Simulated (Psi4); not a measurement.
**H2 (hydrogen) at CC3/aug-cc-pVTZ**

What is the vertical electron affinity of H2 (hydrogen) at CC3/aug-cc-pVTZ? Input form: a Python script.

The results are computed with Psi4 1.11.

9 further runs of the same task are left out: 7 that didn't finish, 2 set aside as unsound or not needed.

**Experimental background.**

H₂ is two protons held by a single σ bond made of one electron pair, and its light nuclei make zero-point motion and isotopic mass matter in almost every measured energy. Coulomb explosion imaging of a supersonic jet gives an equilibrium distance of 1.34 a.u., from a Morse fit to the measured potential [9]. This is unusually short against the accepted value of about 1.4 a.u. and is a poor test of a calculated bond length.

The strength of the bond has been measured very precisely in D₂. Laser spectroscopy of a supersonic beam gives an adiabatic ionization energy of 124745.39374 ± 0.00003 cm⁻¹ between rovibrational ground levels, and a thermochemical cycle then gives D₀ = 36748.36228 ± 0.00003 cm⁻¹ for the centroid of the N = 0 level [5]. The static well depth of D₂ is greater than D₀ by the zero-point energy, roughly 0.19 eV. The static adiabatic ionization energy lies above the measured one by roughly 0.09 eV, because the ion is more weakly bound and has less zero-point energy.

Rotation of H₂ appears in the Raman spectrum of para-enriched gas at about 3 bar and room temperature, with lines at 355 (J = 0→2), 586 (1→3), 812 (2→4) and 1032 cm⁻¹ (3→5) [6]. High in the ground-state well, the v = 11 levels of H₂ with J = 1, 3, 4 and 5 lie at 32937.7554 ± 0.0016, 33186.4791 ± 0.0016, 33380.1025 ± 0.0033 and 33615.5371 ± 0.0018 cm⁻¹ above v = 0, J = 0; they were extracted from two-photon EF–X transitions using known EF level energies [7]. They test the anharmonic part of the potential, not a harmonic frequency.

Electronic excitation weakens the bond. In VUV absorption of D₂, the B state has its v = 0 and v = 1 levels (J = 0) at 90633.47 and 91575.79 cm⁻¹ above the ground level, each ± 0.03 cm⁻¹ [4], a much smaller vibrational spacing than in the ground state. The C ¹Πᵤ⁻ level with v = 0, J = 1 lies at 99424.672 ± 0.006 cm⁻¹, an earlier laser value quoted in [4]. The Q(1) line of the D–X (0,0) band of D₂ is at 113162.66 ± 0.06 cm⁻¹ [8].

Electron energy loss shows broader envelopes. Fits averaged over beam energies of 14–25 keV put the main excitation peak at 12.67 ± 0.02 eV in H₂ and 12.80 ± 0.04 eV in D₂, for gas at about 30 K [2]. A fit with three excitation peaks at 18.6 keV, on gas with 96 % D₂, gives 11.793 ± 0.020, 12.730 ± 0.005 and 14.875 ± 0.011 eV [3]. The two D₂ values near 12.8 eV are not the same quantity: the first is the only excitation peak in its fit, the second is one of three.

The closed shell interacts only weakly with rare gases. At room temperature, the second virial coefficient of the deuteron shielding of dilute D₂, after subtraction of an estimated bulk susceptibility term, is −0.55 ± 0.20 in He, 0.27 ± 0.09 in Ne and −3.78 ± 0.62 ppm mL/mol in Ar [1]. The Ne value is a small difference of two large terms and is opposite in sign to the calculated −0.38 ppm mL/mol, so its sign is not secure.

Sources

[1] "Weak intermolecular interactions in gas-phase NMR" (2011, arXiv:1107.5261)
[2] "Electron scattering on hydrogen and deuterium molecules at 14-25 keV by the "Troitsk nu-mass" experiment" (2016, arXiv:1603.04243)
[3] "Precision measurement of the electron energy-loss function in tritium and deuterium gas for the KATRIN experiment" (2021, arXiv:2105.06930)
[4] "VUV Fourier-transform absorption study of the Lyman and Werner bands in D2" (2012, arXiv:1204.3024)
[5] "Improved Ionization and Dissociation Energies of the Deuterium Molecule" (2022, arXiv:2202.00532)
[6] "Reconversion of Parahydrogen Gas in Surfactant-Coated Glass NMR Tubes" (2023, doi:10.3390/molecules28052329)
[7] "Precision measurements and test of molecular theory in highly excited vibrational states of H2 (v = 11)" (2016, doi:10.1007/s00340-016-6570-1)
[8] "VUV Spectroscopic Study of the D^1\Pi State of Molecular Deuterium" (2013, arXiv:1301.0415)
[9] "Determination of the He-He, Ne-Ne, Ar-Ar, and H$_{2}$ interaction potential by wave function imaging" (2018, arXiv:1802.02787)

The runs below aren't set against these values.

## (1) The structure to begin with

H2: 2 atoms, total charge 0, spin state singlet. As SMILES, `[H][H]`. The shape is that of a PBE0-D4/def2-TZVP optimisation.

Bond lengths: H1–H2 0.746 Å.

## (2) The energy at CC3/aug-cc-pVTZ

h2.xyz

```xyz
2
H2
H      0.319300    -0.099200     0.165500
H     -0.319300     0.099200    -0.165500
```

calc.py

```python
import psi4

psi4.set_memory('1600 MB')
psi4.set_num_threads(1)
psi4.set_output_file('h2.out', False)

with open('h2.xyz') as f:
    atoms = ''.join(f.readlines()[2:])
mol = psi4.geometry('0 1\n' + atoms + 'symmetry c1')

options = {'basis': 'aug-cc-pVTZ', 'reference': 'rhf', 'puream': True, 'e_convergence': 1e-09, 'd_convergence': 1e-08, 'scf_type': 'pk', 'num_frozen_docc': 0}
psi4.set_options(options)

e = psi4.energy("cc3", molecule=mol)
print('E =', round(e, 9))
```

Launch:

```console
$ python calc.py
```

h2.out:

```text
[...]
  Running in c1 symmetry.
[...]
  Nuclear repulsion =    0.709214241018519
[...]
  Multiplicity = 1
[...]
  Nalpha       = 1
  Nbeta        = 1
[...]
    Number of basis functions: 46
[...]
   @RHF iter   1:    -1.12964525823505   -2.92338e-01   1.02464e-03 ADIIS/DIIS
[...]
   @RHF iter   6:    -1.13296013659596   -1.11431e-11   5.96963e-09 DIIS
[...]
    Orbital Energies [Eh]
    ---------------------
    Doubly Occupied:
       1A     -0.592775
    Virtual:
       2A      0.052494     3A      0.053164     4A      0.189773
       5A      0.208736     6A      0.208736     7A      0.284706
       8A      0.297411     9A      0.297411    10A      0.417878
      11A      0.419407    12A      0.738431    13A      0.790996
      14A      0.790996    15A      0.883650    16A      0.883650
      17A      0.902369    18A      0.930869    19A      0.930869
      20A      1.044898    21A      1.047624    22A      1.047624
      23A      1.066667    24A      1.066667    25A      1.522964
[...]
  @RHF Final Energy:    -1.13296013659596
   => Energetics <=
    Nuclear Repulsion Energy =              0.7092142410185193
    One-Electron Energy =                  -2.4987993712824661
    Two-Electron Energy =                   0.6566249936679909
    Total Energy =                         -1.1329601365959561
[...]
 Multipole Moments:
 ------------------------------------------------------------------------------------
     Multipole            Electronic (a.u.)      Nuclear  (a.u.)        Total (a.u.)
 ------------------------------------------------------------------------------------
 L = 1.  Multiply by 2.5417464519 to convert [e a0] to [Debye]
 Dipole X            :         -0.0000000            0.0000000           -0.0000000
 Dipole Y            :          0.0000000            0.0000000            0.0000000
 Dipole Z            :          0.0000000            0.0000000            0.0000000
 Magnitude           :                                                    0.0000000
[...]
      * MP2 total energy                      =   -1.164971351860634
[...]
```

The script printed:

```text
E = -1.172629018
```

Wall time 2.9 s (1 thread of AMD EPYC 9R45 (Zen 5), shared host); peak memory 0.24 GiB.

## (3) The doublet anion, same level

job.py

```python
import psi4

psi4.set_memory(1600000000)
psi4.set_num_threads(1)
psi4.core.set_output_file('h2.out', False)

molecule = psi4.geometry("""
-1 2
H      0.319300    -0.099200     0.165500
H     -0.319300     0.099200    -0.165500
units angstrom
symmetry c1
no_reorient
no_com
""")

psi4.set_options({
    'basis': 'aug-cc-pVTZ',
    'reference': 'uhf',
    'puream': True,
    'e_convergence': 1e-09,
    'd_convergence': 1e-08,
    'scf_type': 'pk',
    'num_frozen_docc': 0,
    'maxiter': 100,
})

result = psi4.energy('cc3')
print(f'cc3 energy: {result:.10f} Eh')
```

Launch:

```console
$ python job.py
```

h2.out:

```text
[...]
  Running in c1 symmetry.
[...]
  Nuclear repulsion =    0.709214241018519
[...]
  Multiplicity = 2
[...]
  Nalpha       = 2
  Nbeta        = 1
[...]
    Number of basis functions: 46
[...]
   @UHF iter   1:    -1.06788159363548   -2.30574e-01   1.26486e-03 ADIIS/DIIS
[...]
   @UHF iter   9:    -1.08060815221424   -4.29567e-12   2.84304e-09 DIIS
[...]
   @S^2 Observed:                7.502898588E-01
[...]
    Orbital Energies [Eh]
    ---------------------
    Alpha Occupied:
       1A     -0.435200     2A      0.052195
    Alpha Virtual:
       3A      0.156707     4A      0.321922     5A      0.353953
       6A      0.353953     7A      0.422693     8A      0.432202
       9A      0.432202    10A      0.562281    11A      0.567537
      12A      0.889524    13A      0.943149    14A      0.943149
      15A      1.037092    16A      1.037092    17A      1.058266
      18A      1.084962    19A      1.084962    20A      1.201258
      21A      1.201258    22A      1.204442    23A      1.222799
      24A      1.222799    25A      1.680371    26A      2.092778
[...]
  @UHF Final Energy:    -1.08060815221424
   => Energetics <=
    Nuclear Repulsion Energy =              0.7092142410185192
    One-Electron Energy =                  -2.7619779850144099
    Two-Electron Energy =                   0.9721555917816538
    Total Energy =                         -1.0806081522142370
  UHF NO Occupations:
  HONO-1 :    1  A 1.9998551
  HONO-0 :    2  A 1.0000000
[...]
 Multipole Moments:
 ------------------------------------------------------------------------------------
     Multipole            Electronic (a.u.)      Nuclear  (a.u.)        Total (a.u.)
 ------------------------------------------------------------------------------------
 L = 1.  Multiply by 2.5417464519 to convert [e a0] to [Debye]
 Dipole X            :          0.0000000            0.0000000            0.0000000
 Dipole Y            :         -0.0000000            0.0000000           -0.0000000
 Dipole Z            :          0.0000000            0.0000000            0.0000000
 Magnitude           :                                                    0.0000000
[...]
      * MP2 total energy                      =   -1.114522951704587
[...]
```

Standard output:

```text
cc3 energy: -1.1227683463 Eh
```

Run time: 5.4 s. Hardware: 1 thread of AMD EPYC 9R45 (Zen 5), shared host; peak memory 0.24 GiB.

## (4) Outcome

Level: CC3/aug-cc-pVTZ.

| quantity | value |
| --- | --- |
| singlet H2: ground-state or mean-field energy | -1.17263 Eh |
| singlet H2: HOMO energy (Hartree–Fock orbitals) | -16.13 eV |
| singlet H2: LUMO energy (Hartree–Fock orbitals) | 1.43 eV |
| singlet H2: HOMO–LUMO gap (Hartree–Fock orbitals) | 17.56 eV |
| singlet H2: correlation energy | -39.7 mEh |
| singlet H2: T1 diagnostic | 0.005 |
| doublet anion: ground-state or mean-field energy | -1.12277 Eh |
| doublet anion: HOMO energy (Hartree–Fock orbitals) (highest over α and β) | 1.42 eV |
| doublet anion: LUMO energy (Hartree–Fock orbitals) (lowest over α and β) | 4.26 eV |
| doublet anion: correlation energy | -42.2 mEh |
| doublet anion: ⟨S²⟩ of the reference determinant | 0.750 |
| doublet anion: T1 diagnostic | 0.019 |
| vertical electron affinity (to the doublet anion) | -1.357 eV |

In words: The anion lies 1.36 eV (131 kJ/mol) above the neutral: the electron isn't bound at this level, and such a value depends on the basis. The HOMO (doublet anion) lies at positive energy, 1.42 eV: the electron is unbound at this level or held by a compact basis; values depend on the basis.
